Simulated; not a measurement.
# MoW: one candidate of a structure search

Where does this trial cell of MoW go when cell and atoms are let free?

Method: DFT PBE, scalar-relativistic, plane waves, PAW.

## Step 1: Starting point

Symmetry: P4/mmm, No. 123, tetragonal system. The conventional cell has a = 3.056 Å, b = 3.056 Å, c = 3.566 Å, α = 90.00°, β = 90.00°, γ = 90.00°. Mo (site symmetry 4/mmm) has 8 W at 2.80 Å and 4 Mo at 3.06 Å in its first shell of neighbours. W (site symmetry 4/mmm) is surrounded by 8 Mo at 2.80 Å and 4 W at 3.06 Å.

Structure file:

```
CELL_PARAMETERS angstrom
3.05610 0.00000 0.00000
0.00000 3.05610 0.00000
0.00000 0.00000 3.56583
ATOMIC_POSITIONS crystal
Mo 0.00000 0.00000 0.00000
W 0.50000 0.50000 0.50000
```

The cell is invented: species swapped into a database cell of SmTl (P4/mmm, No. 123), with Mo on the Sm sites and W on the Tl sites. The dimensions are guesses.

## Step 2: A first look at the guess

input.yaml

```yaml
crystal:
  lattice:
    - [3.05609644, 0.0, 0.0]
    - [0.0, 3.05609644, 0.0]
    - [0.0, 0.0, 3.56583309]
  atoms:
    - { symbol: Mo, position: [0.0, 0.0, 0.0] }
    - { symbol: W, position: [0.5, 0.5, 0.5] }
basis:
  ecutwfc: 420
kpoints:
  mp_grid: { grid: [6, 6, 6] }
hamiltonian:
  xc: pbe
scf:
  occupations: { method: gaussian, width: 0.1 }
  lower_state_search: "off"
output:
  forces: true
  stress: true
  eigenvalues: true
```

Launch:

```sh
$ dft run input.yaml --threads 1 --pin off --max-ram 2560MiB --backend cpu --events-out ev --progress --plain --runs-dir out
```

Log:

```text
[... 32 lines left out ...]
SCF 1 converged in 6 iterations: F = -15340.434303 eV  dr2 = 1.38e-9
SCF converged after 6 iterations
Free energy (F): -15340.434303 eV
Harris-Foulkes:  -15340.434303 eV  (|F-HF|=7.35e-10)
Internal energy: -15340.426152 eV  (E = F + TS)
E sigma→0 (E₀):  -15340.430227 eV
Entropy (-TS):   -0.008151 eV (-4.075 meV/atom)
Fermi energy:    20.360525 eV
--- Per-component energies (eV) ---
  E_band       = -172.749233
  E_kinetic    = 886.294587
  E_local      = -1462.864223  (includes V_loc(G=0)·N_el)
  E_nonlocal   = 142.621617
  E_hartree    = 497.560289
  E_xc         = -448.910801
  E_vxc        = -465.782916  (∫ρ·V_xc dr)
  E_paw        = -11763.192047  (= ΣΔE_a)
  E_vpaw       = -268.139135  (= ΣTr[D̂ρ^β])
  E_aug_tail   = -0.000019  (compensation charges beyond the density's cutoff)
  E_ewald      = -3191.935555
  E_smearing   = -0.008151  (= −TS)
  E_closure    = 0.000000  (closes the sum)
  Σ components = -15340.434303   (vs F -15340.434303, Δ=0.00e0)
--- Forces (eV/Å), atoms counted from 1 ---
  atom   1  Mo    -0.00000000    -0.00000000     0.00000000
  atom   2  W      0.00000000     0.00000000     0.00000000
  max |Σ_I F_I| component: 4.69e-29 eV/Å
--- Stress (GPa, compression-positive) ---
        2.073681       0.000000       0.000000
        0.000000       2.073681       0.000000
        0.000000       0.000000     -28.218763
  P = ⅓ Tr σ = -8.0238 GPa (-80.238 kbar)
--- Band table (eV; the first three rows and the last of 40) ---
  k-point 0: bands = ["-53.6558", "-40.5538", "-17.9464", "-17.7418", "-17.7418", "-14.5712", "-14.4087", "-14.4087", "12.2467", "15.1259", "15.5166", "18.9920", "18.9920", "20.5282", "21.0754", "22.9826", "24.4323", "24.9154"]
  k-point 1: bands = ["-53.6553", "-40.5535", "-17.9453", "-17.7347", "-17.7347", "-14.6121", "-14.4172", "-14.4172", "12.7220", "15.4388", "15.7703", "19.1490", "19.1490", "20.4708", "20.7253", "22.8393", "23.8001", "23.8001"]
  k-point 2: bands = ["-53.6543", "-40.5531", "-17.9424", "-17.7205", "-17.7205", "-14.6936", "-14.4342", "-14.4342", "13.9682", "16.0419", "16.5130", "19.1202", "19.6561", "19.6561", "21.2824", "22.0616", "22.0616", "22.3086"]
  k-point 39: bands = ["-53.6255", "-40.4921", "-17.9935", "-17.9935", "-17.8853", "-14.7505", "-14.7505", "-14.6606", "17.2855", "17.2892", "17.9701", "17.9701", "18.1597", "18.1597", "22.0105", "22.4870", "23.3969", "24.3611"]
```

Wall time 6.4 s (1 thread of Intel Xeon at 2.50GHz (Skylake/Cascade Lake), shared host); peak memory 0.33 GiB.

The probe gives pressure -8.0 GPa, largest force 0.00 eV/Å, gap on this mesh none (metal). A cheap, loose relaxation comes first.

## Step 3: Rough relaxation on the coarse mesh

Changes to input.yaml since step 2:

```diff
@@ -21 +21,6 @@
   eigenvalues: true
+relax:
+  adjacent_minimum: "off"
+  f_tol: 0.04
+  max_steps: 70
+  cell: { stress_tol: 0.4 }
```

Launch:

```sh
$ dft run input.yaml --threads 1 --pin off --max-ram 2560MiB --backend cpu --events-out ev --progress --plain --runs-dir out
```

Log:

```text
Warning: RAYON_NUM_THREADS=1 ignored (pool sized by the plan → 1); use --threads N
Engine: dft, x86_64-unknown-linux-gnu
Pseudopotentials: kind: paw
Pseudopotential: Mo, paw, valence charge 14, recommended cutoff 420 eV (normal), Mo.paw
Pseudopotential: W, paw, valence charge 14, recommended cutoff 420 eV (normal), W.paw
Functional definition: PBE
  parameter kappa = 0.804
  parameter beta = 0.06672455060314922
  exchange = pbe_x(kappa = kappa, mu = beta*pi^2/3)
  correlation = pbe_c(beta = beta)
Crystal: 2 atoms, lattice volume = 33.304 Å³
Basis set: ecut = 420 eV, 643 PW (Γ), exchange–correlation on 48×48×48 points (8 copies of the dense FFT grid, shifted against one another)
Bands: 18, of which v1, the nominal top of the filled ones, is band 14 counted from 1 (13 counted from 0)
Symmetry: 16 space group operations
Space group: P4/mmm (ITA 123), of the structure as read, at distance tolerance 3.2e-5 Å
k-points: 40 of 216
Non-local potential: Mo, projectors of the file, l = 0: 3, l = 1: 2, l = 2: 2, l = 3: 1
Non-local potential: W, projectors of the file, l = 0: 3, l = 1: 2, l = 2: 2, l = 3: 1
PAW form: soft (Blöchl's): semilocal exchange-correlation on the pseudo side does not see the compensation charge
PAW one-centre angular grid: Mo, 590 points (default); XC on 64 Gauss nodes
PAW one-centre angular grid: W, 590 points (default); XC on 64 Gauss nodes
Initial density: superposition of atomic densities (neutral atoms: chi_scale 0, normalization atom), corrected by the library's trained network
Initial wavefunctions: pseudopotential atomic-orbital guess
Functional: x = pbe(κ = 0.804, μ = 0.2195149727645171), c = pbe(β = 0.06672455060314922)
SCF iter   1: F=—  HF=-15340.434767 eV  |F-HF|=—  |Δ(HF+E_count)|=         —  Δρ=4.27e-3  dr2=5.30e-3  ethr=1.77e-3  ⟨swp⟩=5.0  Hψ=3144  notcnv=0
preconditioner: auto → none  [metal: Δε(μ)=0.070 eV  Ē_g=4.720 eV  σ=0.100 eV  W_gap=0.38  n_scr=6 (ndim 8)  ℏωp=22.3 eV  f_vac=0.000  D(μ)=1.71/eV (n_scr^D=18)  sad-step TF]
SCF iter   2: F=—  HF=-15340.434720 eV  |F-HF|=—  |Δ(HF+E_count)|=   4.62e-5  Δρ=2.52e-3  dr2=2.23e-3  ethr=1.89e-5  ⟨swp⟩=1.6  Hψ=1169  notcnv=0
SCF iter   3: F=—  HF=-15340.434300 eV  |F-HF|=—  |Δ(HF+E_count)|=   4.20e-4  Δρ=2.71e-4  dr2=2.37e-5  ethr=7.96e-6  ⟨swp⟩=2.2  Hψ=943  notcnv=0
SCF iter   4: F=—  HF=-15340.434304 eV  |F-HF|=—  |Δ(HF+E_count)|=   3.66e-6  Δρ=8.87e-5  dr2=2.89e-6  ethr=8.45e-8  ⟨swp⟩=2.0  Hψ=1196  notcnv=0
iter 5 did not close the SCF: its close was put off for the readings that it lacked (scf_convergence_deferred on its scf_iter line)
SCF iter   5: F=-15340.434303 eV  HF=-15340.434303 eV  |F-HF|=1.16e-9  |Δ(HF+E_count)|=   9.06e-7  Δρ=2.33e-5  dr2=7.15e-8  ethr=1.03e-8  ⟨swp⟩=2.0  Hψ=1062  notcnv=0
SCF iter   6: F=-15340.434303 eV  HF=-15340.434303 eV  |F-HF|=7.35e-10  |Δ(HF+E_count)|=   3.26e-8  Δρ=2.49e-6  dr2=1.38e-9  ethr=2.55e-10  ⟨swp⟩=2.5  Hψ=2386  notcnv=0
SCF 1 converged in 6 iterations: F = -15340.434303 eV  dr2 = 1.38e-9
relax step   1: F+E_penalty+E_count = -15340.43430270 eV  Δ(F+E_penalty+E_count) = +0.000e0 eV  max|allowed force component| = 4.733e-30 eV/Å  Δτ_max = 0.0000 Å  P = -8.024 GPa  Ω = 33.304 Å³  (6 SCF iters, dr2 threshold 1.00e-7 eV, accepted)
Crystal: 2 atoms, lattice volume = 32.085 Å³
Initial density: handed on by an earlier stage of this run
Initial wavefunctions: those handed on with the density
iter 1 solved again at ethr=3.90e-5 eV; its pass at ethr=3.10e-3 eV (dr2=1.09e-2 eV) is discarded
SCF iter   1: F=—  HF=-15340.703579 eV  |F-HF|=—  |Δ(HF+E_count)|=         —  Δρ=8.03e-3  dr2=1.09e-2  ethr=3.90e-5  ⟨swp⟩=1.8  Hψ=4312  notcnv=0
preconditioner: auto → none  [insulator: Δε(μ)=0.116 eV  Ē_g=4.979 eV  σ=0.100 eV  W_gap=0.56  n_scr=6 (ndim 8)  ℏωp=22.7 eV  f_vac=0.000  D(μ)=0.79/eV (n_scr^D=6)  ε∞_Penn≈21.8]
SCF iter   2: F=—  HF=-15340.703222 eV  |F-HF|=—  |Δ(HF+E_count)|=   3.57e-4  Δρ=3.87e-3  dr2=1.94e-3  ethr=3.89e-5  ⟨swp⟩=1.1  Hψ=723  notcnv=0
SCF iter   3: F=—  HF=-15340.703347 eV  |F-HF|=—  |Δ(HF+E_count)|=   1.25e-4  Δρ=5.03e-4  dr2=8.12e-5  ethr=6.93e-6  ⟨swp⟩=1.0  Hψ=720  notcnv=0
SCF iter   4: F=—  HF=-15340.703327 eV  |F-HF|=—  |Δ(HF+E_count)|=   2.03e-5  Δρ=6.26e-5  dr2=4.58e-7  ethr=2.90e-7  ⟨swp⟩=2.1  Hψ=973  notcnv=0
iter 5 did not close the SCF: its close was put off for the readings that it lacked (scf_convergence_deferred on its scf_iter line)
SCF iter   5: F=-15340.703327 eV  HF=-15340.703327 eV  |F-HF|=5.85e-9  |Δ(HF+E_count)|=   7.52e-8  Δρ=1.35e-5  dr2=2.44e-8  ethr=1.64e-9  ⟨swp⟩=2.2  Hψ=1196  notcnv=0
SCF iter   6: F=-15340.703327 eV  HF=-15340.703327 eV  |F-HF|=3.27e-11  |Δ(HF+E_count)|=   1.01e-9  Δρ=1.85e-6  dr2=3.67e-10  ethr=8.71e-11  ⟨swp⟩=2.0  Hψ=2325  notcnv=0
SCF 2 converged in 6 iterations: F = -15340.703327 eV  dr2 = 3.67e-10
relax step   2: F+E_penalty+E_count = -15340.70332676 eV  Δ(F+E_penalty+E_count) = -2.690e-1 eV  max|allowed force component| = 6.705e-29 eV/Å  Δτ_max = 0.0000 Å  P = -0.201 GPa  Ω = 32.085 Å³  energy of the carried Pulay correction = +4.150e-4 eV  (6 SCF iters, dr2 threshold 2.00e-7 eV, accepted)
Crystal: 2 atoms, lattice volume = 32.029 Å³
Basis set: ecut = 420 eV, 619 PW (Γ), exchange–correlation on 48×48×48 points (8 copies of the dense FFT grid, shifted against one another)
iter 1 solved again at ethr=2.71e-5 eV; its pass at ethr=3.10e-3 eV (dr2=7.58e-3 eV) is discarded
SCF iter   1: F=—  HF=-15340.887715 eV  |F-HF|=—  |Δ(HF+E_count)|=         —  Δρ=8.29e-3  dr2=7.63e-3  ethr=2.71e-5  ⟨swp⟩=1.1  Hψ=4628  notcnv=0
preconditioner: auto → none  [insulator: Δε(μ)=0.113 eV  Ē_g=5.031 eV  σ=0.100 eV  W_gap=0.55  n_scr=6 (ndim 8)  ℏωp=22.7 eV  f_vac=0.000  D(μ)=0.72/eV (n_scr^D=6)  ε∞_Penn≈21.4]
SCF iter   2: F=—  HF=-15340.887704 eV  |F-HF|=—  |Δ(HF+E_count)|=   1.11e-5  Δρ=4.01e-3  dr2=1.66e-3  ethr=2.71e-5  ⟨swp⟩=1.0  Hψ=721  notcnv=0
SCF iter   3: F=—  HF=-15340.887920 eV  |F-HF|=—  |Δ(HF+E_count)|=   2.16e-4  Δρ=4.23e-4  dr2=5.20e-5  ethr=5.93e-6  ⟨swp⟩=1.0  Hψ=720  notcnv=0
SCF iter   4: F=—  HF=-15340.887904 eV  |F-HF|=—  |Δ(HF+E_count)|=   1.56e-5  Δρ=5.18e-5  dr2=4.13e-7  ethr=1.86e-7  ⟨swp⟩=2.1  Hψ=1010  notcnv=0
iter 5 did not close the SCF: its close was put off for the readings that it lacked (scf_convergence_deferred on its scf_iter line)
SCF iter   5: F=-15340.887904 eV  HF=-15340.887904 eV  |F-HF|=1.17e-8  |Δ(HF+E_count)|=   5.05e-8  Δρ=1.63e-5  dr2=1.74e-8  ethr=1.47e-9  ⟨swp⟩=2.1  Hψ=1073  notcnv=0
SCF iter   6: F=-15340.887904 eV  HF=-15340.887904 eV  |F-HF|=8.19e-11  |Δ(HF+E_count)|=   1.31e-8  Δρ=8.77e-7  dr2=1.56e-10  ethr=6.23e-11  ⟨swp⟩=1.4  Hψ=2190  notcnv=0
SCF 3 converged in 6 iterations: F = -15340.887904 eV  dr2 = 1.56e-10
relax step   3: F+E_penalty+E_count = -15340.88790426 eV  Δ(F+E_penalty+E_count) = -1.846e-1 eV  max|allowed force component| = 4.497e-29 eV/Å  Δτ_max = 0.0000 Å  P = -1.237 GPa  Ω = 32.029 Å³  energy of the carried Pulay correction = +4.280e-4 eV  (6 SCF iters, dr2 threshold 2.00e-7 eV, accepted)
Crystal: 2 atoms, lattice volume = 31.730 Å³
iter 1 solved again at ethr=3.41e-6 eV; its pass at ethr=3.10e-3 eV (dr2=9.54e-4 eV) is discarded
SCF iter   1: F=—  HF=-15340.895667 eV  |F-HF|=—  |Δ(HF+E_count)|=         —  Δρ=2.76e-3  dr2=9.98e-4  ethr=3.41e-6  ⟨swp⟩=2.2  Hψ=4518  notcnv=0
preconditioner: auto → none  [metal: Δε(μ)=0.060 eV  Ē_g=5.088 eV  σ=0.100 eV  W_gap=0.32  n_scr=6 (ndim 8)  ℏωp=22.8 eV  f_vac=0.000  D(μ)=0.69/eV (n_scr^D=4)]
SCF iter   2: F=—  HF=-15340.895626 eV  |F-HF|=—  |Δ(HF+E_count)|=   4.07e-5  Δρ=1.25e-3  dr2=1.82e-4  ethr=3.41e-6  ⟨swp⟩=1.2  Hψ=727  notcnv=0
SCF iter   3: F=—  HF=-15340.895648 eV  |F-HF|=—  |Δ(HF+E_count)|=   2.16e-5  Δρ=1.82e-4  dr2=6.72e-6  ethr=6.51e-7  ⟨swp⟩=1.2  Hψ=727  notcnv=0
iter 4 did not close the SCF: its close was put off for the readings that it lacked (scf_convergence_deferred on its scf_iter line)
SCF iter   4: F=-15340.895647 eV  HF=-15340.895647 eV  |F-HF|=1.01e-7  |Δ(HF+E_count)|=   5.92e-7  Δρ=2.46e-5  dr2=1.89e-7  ethr=2.40e-8  ⟨swp⟩=2.2  Hψ=1039  notcnv=0
iter 5 did not close the SCF: its close was put off for the readings that it lacked (scf_convergence_deferred on its scf_iter line)
SCF iter   5: F=-15340.895647 eV  HF=-15340.895647 eV  |F-HF|=1.21e-9  |Δ(HF+E_count)|=   3.15e-8  Δρ=5.99e-6  dr2=2.70e-9  ethr=6.76e-10  ⟨swp⟩=2.1  Hψ=1070  notcnv=0
SCF iter   6: F=-15340.895647 eV  HF=-15340.895647 eV  |F-HF|=6.37e-11  |Δ(HF+E_count)|=   1.33e-9  Δρ=5.44e-7  dr2=1.02e-10  ethr=9.63e-12  ⟨swp⟩=1.1  Hψ=2108  notcnv=0
SCF 4 converged in 6 iterations: F = -15340.895647 eV  dr2 = 1.02e-10
relax step   4: F+E_penalty+E_count = -15340.89564738 eV  Δ(F+E_penalty+E_count) = -7.743e-3 eV  max|allowed force component| = 4.733e-30 eV/Å  Δτ_max = 0.0000 Å  P = +1.341 GPa  Ω = 31.730 Å³  energy of the carried Pulay correction = +5.314e-4 eV  (6 SCF iters, dr2 threshold 2.00e-7 eV, accepted)
Crystal: 2 atoms, lattice volume = 31.877 Å³
iter 1 solved again at ethr=4.66e-7 eV; its pass at ethr=3.10e-3 eV (dr2=1.31e-4 eV) is discarded
SCF iter   1: F=—  HF=-15340.897929 eV  |F-HF|=—  |Δ(HF+E_count)|=         —  Δρ=8.61e-4  dr2=1.42e-4  ethr=4.66e-7  ⟨swp⟩=2.9  Hψ=4441  notcnv=0
preconditioner: auto → none  [metal: Δε(μ)=0.177 eV  Ē_g=5.061 eV  σ=0.100 eV  W_gap=0.50  n_scr=6 (ndim 8)  ℏωp=22.8 eV  f_vac=0.000  D(μ)=0.72/eV (n_scr^D=6)]
SCF iter   2: F=—  HF=-15340.897920 eV  |F-HF|=—  |Δ(HF+E_count)|=   9.48e-6  Δρ=3.85e-4  dr2=2.47e-5  ethr=4.66e-7  ⟨swp⟩=1.2  Hψ=728  notcnv=0
SCF iter   3: F=—  HF=-15340.897921 eV  |F-HF|=—  |Δ(HF+E_count)|=   1.41e-6  Δρ=4.97e-5  dr2=5.17e-7  ethr=8.84e-8  ⟨swp⟩=1.4  Hψ=739  notcnv=0
iter 4 did not close the SCF: its close was put off for the readings that it lacked (scf_convergence_deferred on its scf_iter line)
SCF iter   4: F=-15340.897921 eV  HF=-15340.897921 eV  |F-HF|=9.58e-9  |Δ(HF+E_count)|=   1.21e-8  Δρ=8.67e-6  dr2=2.07e-8  ethr=1.85e-9  ⟨swp⟩=2.1  Hψ=997  notcnv=0
iter 5 did not close the SCF: its close was put off for the readings that it lacked (scf_convergence_deferred on its scf_iter line)
SCF iter   5: F=-15340.897921 eV  HF=-15340.897921 eV  |F-HF|=1.42e-10  |Δ(HF+E_count)|=   2.68e-9  Δρ=2.12e-6  dr2=3.86e-10  ethr=7.39e-11  ⟨swp⟩=2.1  Hψ=1023  notcnv=0
SCF iter   6: F=-15340.897921 eV  HF=-15340.897921 eV  |F-HF|=2.18e-11  |Δ(HF+E_count)|=  2.24e-10  Δρ=2.13e-7  dr2=1.58e-11  ethr=1.38e-12  ⟨swp⟩=1.0  Hψ=2031  notcnv=0
SCF 5 converged in 6 iterations: F = -15340.897921 eV  dr2 = 1.58e-11
relax step   5: F+E_penalty+E_count = -15340.89792132 eV  Δ(F+E_penalty+E_count) = -2.274e-3 eV  max|allowed force component| = 6.508e-30 eV/Å  Δτ_max = 0.0000 Å  P = +0.012 GPa  Ω = 31.877 Å³  energy of the carried Pulay correction = +4.801e-4 eV  (6 SCF iters, dr2 threshold 2.00e-7 eV, accepted)
Initial wavefunctions: pseudopotential atomic-orbital guess (no wavefunctions were taken with the density)
iter 1 solved again at ethr=2.88e-8 eV; its pass at ethr=3.10e-3 eV (dr2=8.06e-6 eV) is discarded
SCF iter   1: F=—  HF=-15340.897710 eV  |F-HF|=—  |Δ(HF+E_count)|=         —  Δρ=2.68e-4  dr2=2.20e-6  ethr=2.88e-8  ⟨swp⟩=3.2  Hψ=5140  notcnv=0
preconditioner: auto → none  [insulator: Δε(μ)=0.180 eV  Ē_g=5.061 eV  σ=0.100 eV  W_gap=0.50  n_scr=6 (ndim 8)  ℏωp=22.8 eV  f_vac=0.000  D(μ)=0.72/eV (n_scr^D=6)  ε∞_Penn≈21.3]
SCF iter   2: F=—  HF=-15340.897718 eV  |F-HF|=—  |Δ(HF+E_count)|=   7.88e-6  Δρ=1.30e-4  dr2=4.68e-7  ethr=7.86e-9  ⟨swp⟩=1.1  Hψ=736  notcnv=0
SCF iter   3: F=—  HF=-15340.897721 eV  |F-HF|=—  |Δ(HF+E_count)|=   2.78e-6  Δρ=9.83e-6  dr2=3.88e-9  ethr=1.67e-9  ⟨swp⟩=2.9  Hψ=1275  notcnv=0
iter 4 did not close the SCF: its close was put off for the readings that it lacked (scf_convergence_deferred on its scf_iter line)
SCF iter   4: F=-15340.897721 eV  HF=-15340.897721 eV  |F-HF|=1.18e-10  |Δ(HF+E_count)|=   1.64e-8  Δρ=1.07e-6  dr2=3.00e-10  ethr=1.39e-11  ⟨swp⟩=2.0  Hψ=1030  notcnv=0
iter 5 did not close the SCF: its close was put off for the readings that it lacked (scf_convergence_deferred on its scf_iter line)
SCF iter   5: F=-15340.897721 eV  HF=-15340.897721 eV  |F-HF|=7.28e-12  |Δ(HF+E_count)|=  1.64e-11  Δρ=3.01e-7  dr2=2.13e-11  ethr=1.07e-12  ⟨swp⟩=2.3  Hψ=1078  notcnv=0
SCF iter   6: F=-15340.897721 eV  HF=-15340.897721 eV  |F-HF|=1.82e-12  |Δ(HF+E_count)|=    0.00e0  Δρ=7.77e-8  dr2=1.15e-12  ethr=1.00e-12  ⟨swp⟩=2.0  Hψ=1792  notcnv=0
SCF 6 converged in 6 iterations: F = -15340.897721 eV  dr2 = 1.15e-12
relax step   6: F+E_penalty+E_count = -15340.89772091 eV  Δ(F+E_penalty+E_count) = +2.004e-4 eV  max|allowed force component| = 5.719e-30 eV/Å  Δτ_max = 0.0000 Å  P = +0.006 GPa  Ω = 31.877 Å³  stress off target by 3.53e-2 GPa  SCF on the basis re-selected at this cell (its energy is not comparable with the rows above)  (6 SCF iters)
basis re-selected at this cell: Δ(F+E_penalty+E_count) = +2.004e-4 eV, ΔP = -0.006 GPa vs the last step (what re-selecting the basis moved, of the pressure what is left beyond the Pulay correction that the steps carried, after the strain that the cell walked since its last selection, with what the two solves' SCF thresholds leave and, on support functions, any second-order correction that the steps lacked; it is no measure of the basis error at this ecutwfc). This SCF's stress stands 3.53e-2 GPa from its target on what of the cell is left free (relax.cell.stress_tol is 4.00e-1 GPa) and its largest allowed force component is 5.72e-30 eV/Å (relax.f_tol is 4.00e-2 eV/Å): within both
SCF converged after 6 iterations
Free energy (F): -15340.897721 eV
Harris-Foulkes:  -15340.897721 eV  (|F-HF|=1.82e-12)
Internal energy: -15340.894103 eV  (E = F + TS)
E sigma→0 (E₀):  -15340.895912 eV
Entropy (-TS):   -0.003618 eV (-1.809 meV/atom)
Fermi energy:    21.582412 eV
--- Per-component energies (eV) ---
  E_band       = -144.405615
  E_kinetic    = 889.935212
  E_local      = -1400.094176  (includes V_loc(G=0)·N_el)
  E_nonlocal   = 142.896984
  E_hartree    = 479.533699
  E_xc         = -450.297721
  E_vxc        = -467.647924  (∫ρ·V_xc dr)
  E_paw        = -11763.514504  (= ΣΔE_a)
  E_vpaw       = -268.563074  (= ΣTr[D̂ρ^β])
  E_aug_tail   = -0.000021  (compensation charges beyond the density's cutoff)
  E_ewald      = -3239.353577
  E_smearing   = -0.003618  (= −TS)
  E_closure    = 0.000000  (closes the sum)
  Σ components = -15340.897721   (vs F -15340.897721, Δ=0.00e0)
--- Forces (eV/Å), atoms counted from 1 ---
  atom   1  Mo    -0.00000000     0.00000000     0.00000000
  atom   2  W      0.00000000     0.00000000     0.00000000
  max |Σ_I F_I| component: 7.49e-30 eV/Å
--- Stress (GPa, compression-positive) ---
       -0.009306       0.000000       0.000000
        0.000000      -0.009306       0.000000
        0.000000       0.000000       0.035329
  P = ⅓ Tr σ = 0.0056 GPa (0.056 kbar)
--- Band table (eV; the first three rows and the last of 40) ---
  k-point 0: bands = ["-52.5394", "-39.4233", "-16.7416", "-16.7416", "-16.7414", "-13.3478", "-13.3478", "-13.3476", "13.1263", "16.0249", "16.0252", "20.2793", "20.2808", "20.2808", "23.4780", "23.4800", "26.0560", "26.0564"]
  k-point 1: bands = ["-52.5370", "-39.4195", "-16.7830", "-16.7249", "-16.7249", "-13.4309", "-13.3609", "-13.3609", "13.7464", "16.3587", "16.5236", "20.2448", "20.2448", "20.5621", "22.6396", "23.7781", "24.4282", "24.4282"]
  k-point 2: bands = ["-52.5322", "-39.4120", "-16.8646", "-16.6908", "-16.6908", "-13.5947", "-13.3876", "-13.3876", "15.3310", "17.3379", "17.4690", "20.3547", "20.3547", "20.8025", "21.3763", "22.3855", "22.3855", "24.1943"]
  k-point 39: bands = ["-52.5125", "-39.3681", "-16.8722", "-16.8722", "-16.8722", "-13.6258", "-13.6257", "-13.6257", "18.7313", "18.7313", "18.7320", "18.8851", "18.8851", "18.8859", "23.9625", "23.9635", "24.8146", "24.8158"]
--- Relaxed structure (5 steps of the walk, 5 accepted, 1 SCFs on fresh bases) ---
  F+E_penalty+E_count = -15340.89772091 eV   max|allowed force component| = 5.719e-30 eV/Å   (the final SCF, on the basis selected at the relaxed cell)
  cell:  # Å, volume = 31.8771 Å³
    - [3.1708597888706356, 1.6464618662789127e-33, 0.0]
    - [1.7379319699610742e-33, 3.170859788870636, 0.0]
    - [0.0, 0.0, 3.170474180466838]
  atoms:
    - { symbol: Mo, position: [6.28961945475976e-34, -6.277311001815024e-35, 0.0] }
    - { symbol: W, position: [0.5, 0.49999999999999994, 0.49999999999999994] }
```

It took 40 s on 1 thread of Intel Xeon at 2.50GHz (Skylake/Cascade Lake), shared host; peak memory 0.34 GiB.

Relaxation path:

| step | E - E(step 1) (eV/cell) | largest force component (eV/Å) | pressure (GPa) | volume (Å³) |
| --- | --- | --- | --- | --- |
| 1 | 0.0000 | 0.0000 | -8.02 | 33.30 |
| 2 | -0.2690 | 0.0000 | -0.20 | 32.09 |
| 3 | -0.4536 | 0.0000 | -1.24 | 32.03 |
| 4 | -0.4613 | 0.0000 | 1.34 | 31.73 |
| 5 | -0.4636 | 0.0000 | 0.01 | 31.88 |
| 6 | -0.4634 | 0.0000 | 0.01 | 31.88 |

Step 1 is the start. Step 6 repeats the geometry before it on a plane-wave basis chosen anew for that cell, so its energy need not be comparable with the rows above.

|  | before | after | change |
| --- | --- | --- | --- |
| a (Å) | 3.056 | 3.171 | +3.8 % |
| b (Å) | 3.056 | 3.171 | +3.8 % |
| c (Å) | 3.566 | 3.170 | -11.1 % |
| volume (Å³/atom) | 16.65 | 15.94 | -4.3 % |
| shortest distance (Å) | 2.802 | 2.746 | -2.0 % |
| space group (0.01 Å) | P4/mmm | Pm-3m | changed |

[end of part 1 of 2]
